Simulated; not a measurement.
# GePt3: optical response, part 2 of 2

This session takes GePt3 and sets out to tighten the relaxation for response calculations, get the dielectric function, derive Seebeck coefficients and conductivity over τ and compute the clamped-ion elastic constants.

DFT PBEsol, scalar-relativistic, plane waves, PAW. The steps go on from the part before.

## Step 4: States by energy, for transport

input.yaml

```yaml
crystal:
  lattice:
    - [3.9164356299, -3.9092209542, 0.0500523636]
    - [3.9164356299, 3.9092209542, 0.0500523636]
    - [-3.8574047724, 0.0, 3.8913422809]
  atoms:
    - { symbol: Ge, position: [0.2697223394, 0.2697223394, 0.498306492] }
    - { symbol: Ge, position: [0.7302776606, 0.7302776606, 0.501693508] }
    - { symbol: Pt, position: [0.2646798172, 0.7353201828, 0.5] }
    - { symbol: Pt, position: [0.7353201828, 0.2646798172, 0.5] }
    - { symbol: Pt, position: [0.7187910764, 0.7187910764, 0.0436549332] }
    - { symbol: Pt, position: [0.2812089236, 0.2812089236, 0.9563450668] }
    - { symbol: Pt, position: [0.8019275828, 0.1980724172, 0.0] }
    - { symbol: Pt, position: [0.1980724172, 0.8019275828, 0.0] }
basis:
  ecutwfc: 420
kpoints:
  mp_grid: { grid: [8, 8, 10] }
hamiltonian:
  xc: pbesol
scf:
  occupations: { method: fermi_dirac, width: 0.15 }
output:
  eigenvalues: true
  states_by_energy: {}
checkpoint:
  read: start.run
  write: ck
  compress: false
  write_wavefunctions: false
  write_every: 100000
```

Launch:

```sh
$ dft run input.yaml --threads 4 --pin off --max-ram 12288MiB --backend cpu --events-out ev --progress --plain --runs-dir out
```

The program printed:

```text
Warning: checkpoint.read: basis.xc_grid differs: saved 2, current 1 (points along each axis for each point of the dense box; where the key is left out runs that use forces, runs that use the stress, dielectric runs by a finite field, finite-displacement phonons, runs of phonons.displacement_patterns under a GGA or a meta-GGA, phonons by method: dfpt, dielectric runs by the response, runs on support functions, runs on PAW files under a meta-GGA or a hybrid on one, runs at kind: all_electron or under a hybrid on a GGA, runs under a text's formulas of a gradient, and runs on PAW files that evaluate rPW86 or Becke's exchange or LYP's correlation can take a finer level, which can go by the root key accuracy; a number is taken as typed: the saved number, typed, holds this deck to the state's level, where the deck is accepted there); the SCF iterates at this deck's level from the saved density; a trajectory continued from that state goes on on another energy surface; basis.xc_grid: 2, typed and accepted, keeps it on the saved one
Warning: RAYON_NUM_THREADS=4 ignored (pool sized by the plan → 4); use --threads N
band count auto-derived: 83 (N_el = 136.0; filled up to band 68; 82 by the electrons, moments and atoms)
Engine: dft, x86_64-unknown-linux-gnu
Pseudopotentials: kind: paw
Pseudopotential: Ge, paw, valence charge 14, recommended cutoff 420 eV (normal), Ge.paw
Pseudopotential: Pt, paw, valence charge 18, recommended cutoff 420 eV (normal), Pt.paw
Functional definition: PBEsol
  exchange = pbesol_x
  correlation = pbesol_c
Crystal: 8 atoms, lattice volume = 120.664 Å³
Basis set: ecut = 420 eV, 2353 PW (Γ)
Bands: 83, of which v1, the nominal top of the filled ones, is band 68 counted from 1 (67 counted from 0)
Symmetry: 4 space group operations
Space group: C2/m (ITA 12), of the structure as read, at distance tolerance 4.9e-5 Å
k-points: 186 of 640
Non-local potential: Ge, projectors of the file, l = 0: 2, l = 1: 2, l = 2: 3, l = 3: 1
Non-local potential: Pt, projectors of the file, l = 0: 3, l = 1: 2, l = 2: 2, l = 3: 1
PAW form: soft (Blöchl's): semilocal exchange-correlation on the pseudo side does not see the compensation charge
PAW frozen core: Ge, regenerated for the run's functional, and the local potential with it (the file was generated under x = pbe(κ = 0.804, μ = 0.2195149727645171), c = pbe(β = 0.06672455060314922))
PAW frozen core: Pt, regenerated for the run's functional, and the local potential with it (the file was generated under x = pbe(κ = 0.804, μ = 0.2195149727645171), c = pbe(β = 0.06672455060314922))
PAW one-centre angular grid: Ge, 590 points (default); XC on 64 Gauss nodes
PAW one-centre angular grid: Pt, 590 points (default); XC on 64 Gauss nodes
Initial density: read from a saved state, or passed on in memory by an earlier SCF of this step, an earlier step, the calling program or the single point that the run made first
Initial wavefunctions: pseudopotential atomic-orbital guess
Functional: x = pbesol(κ = 0.804, μ = 0.12345679012345678), c = pbesol(β = 0.046)
iter 1 solved again at ethr=5.95e-8 eV; its pass at ethr=3.10e-3 eV (dr2=8.09e-5 eV) is discarded
SCF iter   1: F=—  HF=-82812.745526 eV  |F-HF|=—  |Δ(HF+E_count)|=         —  Δρ=4.64e-7  dr2=1.95e-10  ethr=5.95e-8  ⟨swp⟩=3.0  Hψ=87010  notcnv=0
eigensolver tolerance schedule: the retry pair's looser diagonalisation over-reported the residual by 414187.86 of it (diagonalisation noise at an unbounded share of the residual, at the tolerance the schedule requests for it); recorded, not acted on — ethr = c·dr2/N_el stays at c = 1.0e-1
preconditioner: auto → Kerker (q_TF=auto, 2.783 Å⁻¹)  [metal: Δε(μ)=0.030 eV  Ē_g=14.003 eV  σ=0.150 eV  W_gap=0.05  n_scr=54 (ndim 8)  ℏωp=31.7 eV  f_vac=0.000  D(μ)=2.42/eV (n_scr^D=14)]
iter 2 did not close the SCF: its close was put off for the readings that it lacked (scf_convergence_deferred on its scf_iter line)
SCF iter   2: F=-82812.745526 eV  HF=-82812.745526 eV  |F-HF|=4.37e-11  |Δ(HF+E_count)|=   4.22e-8  Δρ=2.09e-7  dr2=4.48e-11  ethr=1.00e-12  ⟨swp⟩=3.0  Hψ=36598  notcnv=0
iter 3 did not close the SCF: its close was put off for the readings that it lacked (scf_convergence_deferred on its scf_iter line)
SCF iter   3: F=-82812.745526 eV  HF=-82812.745526 eV  |F-HF|=2.91e-11  |Δ(HF+E_count)|=  1.46e-11  Δρ=1.46e-7  dr2=2.37e-11  ethr=1.00e-12  ⟨swp⟩=1.0  Hψ=15438  notcnv=0
iter 4 did not close the SCF: its close was put off for the readings that it lacked (scf_convergence_deferred on its scf_iter line)
SCF iter   4: F=-82812.745526 eV  HF=-82812.745526 eV  |F-HF|=5.82e-11  |Δ(HF+E_count)|=    0.00e0  Δρ=1.04e-7  dr2=1.33e-11  ethr=1.00e-12  ⟨swp⟩=1.0  Hψ=15438  notcnv=0
iter 5 did not close the SCF: its close was put off for the readings that it lacked (scf_convergence_deferred on its scf_iter line)
SCF iter   5: F=-82812.745526 eV  HF=-82812.745526 eV  |F-HF|=2.91e-11  |Δ(HF+E_count)|=  4.37e-11  Δρ=4.50e-8  dr2=2.48e-12  ethr=1.00e-12  ⟨swp⟩=1.0  Hψ=15438  notcnv=0
SCF iter   6: F=-82812.745526 eV  HF=-82812.745526 eV  |F-HF|=0.00e0  |Δ(HF+E_count)|=    0.00e0  Δρ=2.86e-8  dr2=9.20e-13  ethr=1.00e-12  ⟨swp⟩=1.0  Hψ=31830  notcnv=0
SCF 1 converged in 6 iterations: F = -82812.745526 eV  dr2 = 9.20e-13
NSCF: frozen V_eff on 8 k-points
```

Run time: 17 min. Hardware: 4 threads of Intel Xeon 6975P-C (Granite Rapids), shared host.

It was stopped at the time limit.

## Step 5: Elastic constants, atoms clamped

Edit input.yaml of step 4 so:

```diff
@@ -23,9 +23,8 @@
 output:
+  forces: true
+  stress: true
   eigenvalues: true
-  states_by_energy: {}
-checkpoint:
-  read: start.run
-  write: ck
-  compress: false
-  write_wavefunctions: false
-  write_every: 100000
+elastic:
+  mode: clamped_ion
+  amplitude: 0.005
+  stencil: two_point
```

Launch:

```sh
$ dft run input.yaml --threads 4 --pin off --max-ram 12288MiB --backend cpu --events-out ev --progress --plain --runs-dir out
```

The program printed, shortened:

```text
Warning: RAYON_NUM_THREADS=4 ignored (pool sized by the plan → 4); use --threads N
band count auto-derived: 86 (N_el = 136.0; filled up to band 68; 82 by the electrons, moments and atoms)
[...]
[... 4 set-up lines as earlier in the session ...]
[...]
Crystal: 8 atoms, lattice volume = 120.664 Å³
Basis set: ecut = 420 eV, 2353 PW (Γ), exchange–correlation on 80×80×80 points (8 copies of the dense FFT grid, shifted against one another)
Bands: 86, of which v1, the nominal top of the filled ones, is band 68 counted from 1 (67 counted from 0)
[... 2 set-up lines as earlier in the session ...]
k-points: 186 of 640
[...]
    -5.000e-3      -1.7291      -82812.7423111      10  276646   2364
     5.000e-3       1.6709      -82812.7423816       8  221227   2387
  strain η (Voigt 23):  stress-route row diagonal C_44 = 88.66 GPa, energy-path curvature d²(F+E_count+ΔE)/dδ²/Ω₀ = 88.68 GPa
         δ    σ_23 (GPa)             F (eV)   n_scf  n_hpsi   n_pw
    -5.000e-3      -0.4433      -82812.7447140      10  479302   2376
     5.000e-3       0.4433      -82812.7447140       8  372236   2376
  strain η (Voigt 13):  stress-route row diagonal C_55 = 92.85 GPa, energy-path curvature d²(F+E_count+ΔE)/dδ²/Ω₀ = 92.84 GPa
         δ    σ_13 (GPa)             F (eV)   n_scf  n_hpsi   n_pw
    -5.000e-3      -0.4624      -82812.7446744      10  273741   2374
     5.000e-3       0.4662      -82812.7446654       8  219183   2375
  strain η (Voigt 12):  stress-route row diagonal C_66 = 76.97 GPa, energy-path curvature d²(F+E_count+ΔE)/dδ²/Ω₀ = 76.99 GPa
         δ    σ_12 (GPa)             F (eV)   n_scf  n_hpsi   n_pw
    -5.000e-3      -0.3849      -82812.7448234       9  459079   2380
     5.000e-3       0.3849      -82812.7448234       8  376906   2380
```

Run time: 3.5 min. Hardware: 4 threads of Intel Xeon 6975P-C (Granite Rapids), shared host; peak memory 2.9 GiB.

Young's modulus by Cartesian direction:

```csv
direction,E (GPa)
"(1, 0, 0)",159
"(0, 1, 0)",157
"(0, 0, 1)",167
"(1, 1, 0)",189
"(1, 0, 1)",165
"(0, 1, 1)",216
"(1, 1, 1)",218
```

## Step 6: Outcome

What follows sums up all 2 parts.

| quantity | value |
| --- | --- |
| C11, C12, C44 (clamped-ion) | 309, 187, 89 GPa |
| C33, C13, C66 (clamped-ion) | 340, 207, 77 GPa |
| B, G, E (Hill) (clamped-ion) | 239, 73, 200 GPa |
| Poisson ratio (clamped-ion) | 0.36 |

2 runs did not end normally (timeout), so the aim is met only in part. With the atoms clamped, the diagonal constants are upper bounds for a structure at a true minimum. The runs treat Pt without spin-orbit coupling. In a metal such response values depend on mesh and smearing, which were not converged here.
